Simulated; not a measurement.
**Ionisation of Mg⁺: one atom, several choices of exchange strength α**

Aim: the ionisation energy of Mg⁺ ([Ne] 3s1) to Mg²⁺ ([Ne]) for each choice of exchange strength α, and which comes nearest the tabulated value.

Method: scalar-relativistic Kohn-Sham, spin-polarised, spherical densities, finite nucleus; open shells are filled with parallel spins first. Code: a radial shooting solver on a logarithmic mesh, Libxc functionals.

## 1. Starting point

* element: magnesium (Z = 12)
* charge: +1
* electrons: 11
* configuration: [Ne] 3s1
* ion: Mg²⁺, [Ne]
* choices: α = 0.558; α = 0.667; α = 0.739; α = 0.85; α = 0.915; α = 0.993; α = 1.005

Outer shells as boxes (Hund's rule):

Mg⁺
```
[Ne] core
3s [↑ ]
```

Mg²⁺
```
[He] core
2s [↑↓]
2p [↑↓][↑↓][↑↓]
```

## 2. α = 0.558: Mg⁺

Settings of this run:

```text
Z 12
configuration [Ne] 3s1
relativity scalar-relativistic
functional xalpha 0.558
spin polarised
nucleus finite rms 3.057 fm
c 137.035999084
```

## 3. α = 0.558: Mg²⁺

Input: that of step 2 with these lines changed.

```diff
@@ -1,3 +1,3 @@
 Z 12
-configuration [Ne] 3s1
+configuration [Ne]
 relativity scalar-relativistic
```

## 4. α = 0.667: Mg⁺

Settings of this run:

```text
Z 12
configuration [Ne] 3s1
relativity scalar-relativistic
functional xalpha 0.667
spin polarised
nucleus finite rms 3.057 fm
c 137.035999084
```

## 5. α = 0.667: Mg²⁺

Input: that of step 4 with these lines changed.

```diff
@@ -1,3 +1,3 @@
 Z 12
-configuration [Ne] 3s1
+configuration [Ne]
 relativity scalar-relativistic
```

## 6. α = 0.739: Mg⁺

Settings of this run:

```text
Z 12
configuration [Ne] 3s1
relativity scalar-relativistic
functional xalpha 0.739
spin polarised
nucleus finite rms 3.057 fm
c 137.035999084
```

## 7. α = 0.739: Mg²⁺

Input: that of step 6 with these lines changed.

```diff
@@ -1,3 +1,3 @@
 Z 12
-configuration [Ne] 3s1
+configuration [Ne]
 relativity scalar-relativistic
```

## 8. α = 0.85: Mg⁺

Settings of this run:

```text
Z 12
configuration [Ne] 3s1
relativity scalar-relativistic
functional xalpha 0.85
spin polarised
nucleus finite rms 3.057 fm
c 137.035999084
```

## 9. α = 0.85: Mg²⁺

Input: that of step 8 with these lines changed.

```diff
@@ -1,3 +1,3 @@
 Z 12
-configuration [Ne] 3s1
+configuration [Ne]
 relativity scalar-relativistic
```

## 10. α = 0.915: Mg⁺

Settings of this run:

```text
Z 12
configuration [Ne] 3s1
relativity scalar-relativistic
functional xalpha 0.915
spin polarised
nucleus finite rms 3.057 fm
c 137.035999084
```

## 11. α = 0.915: Mg²⁺

Input: that of step 10 with these lines changed.

```diff
@@ -1,3 +1,3 @@
 Z 12
-configuration [Ne] 3s1
+configuration [Ne]
 relativity scalar-relativistic
```

## 12. α = 0.993: Mg⁺

Settings of this run:

```text
Z 12
configuration [Ne] 3s1
relativity scalar-relativistic
functional xalpha 0.993
spin polarised
nucleus finite rms 3.057 fm
c 137.035999084
```

## 13. α = 0.993: Mg²⁺

Input: that of step 12 with these lines changed.

```diff
@@ -1,3 +1,3 @@
 Z 12
-configuration [Ne] 3s1
+configuration [Ne]
 relativity scalar-relativistic
```

## 14. α = 1.005: Mg⁺

Settings of this run:

```text
Z 12
configuration [Ne] 3s1
relativity scalar-relativistic
functional xalpha 1.005
spin polarised
nucleus finite rms 3.057 fm
c 137.035999084
```

## 15. α = 1.005: Mg²⁺

Input: that of step 14 with these lines changed.

```diff
@@ -1,3 +1,3 @@
 Z 12
-configuration [Ne] 3s1
+configuration [Ne]
 relativity scalar-relativistic
```

Q: Predict the outcome of this session. Wanted: for each run, exchange strength α; E(Mg⁺); Δ-SCF; −ε(HOMO); <r> HOMO; error.

**Answer**, as computed:

```
exchange strength α  E(Mg⁺) (hartree)  Δ-SCF (eV)  −ε(HOMO) (eV)  <r> HOMO (bohr)  error (eV)
          α = 0.558        -195.98864      13.915         10.501            2.876       -1.12
          α = 0.667        -198.33772      14.719         11.377            2.794       -0.32
          α = 0.739        -199.90208      15.262         11.974            2.743       +0.23
           α = 0.85        -202.33355      16.118         12.922            2.668       +1.08
          α = 0.915        -203.76849      16.630         13.493            2.626       +1.59
          α = 0.993        -205.50125      17.254         14.193            2.578       +2.22
          α = 1.005        -205.76887      17.351         14.302            2.571       +2.32
```

**Reading.** The NIST Atomic Spectra Database lists 15.035 eV (measured). The smallest miss is that of α = 0.739 (+0.23 eV), the largest that of α = 1.005 (+2.32 eV). The ionisation energies span 3.44 eV, the total energies of Mg⁺ 266 eV: most of the change in the total cancels in the difference. α = 2/3 is LDA exchange; there is no correlation term. The tabulated value is met near α = 0.71.

**Sources of the measured values.**

NIST Atomic Spectra Database reports: ionisation energy of Mg⁺ 15.0353 eV.

Cost: 14 timed runs behind this took 0.05 to 0.07 s of wall time each (median 0.07 s), on one thread (processor not recorded).
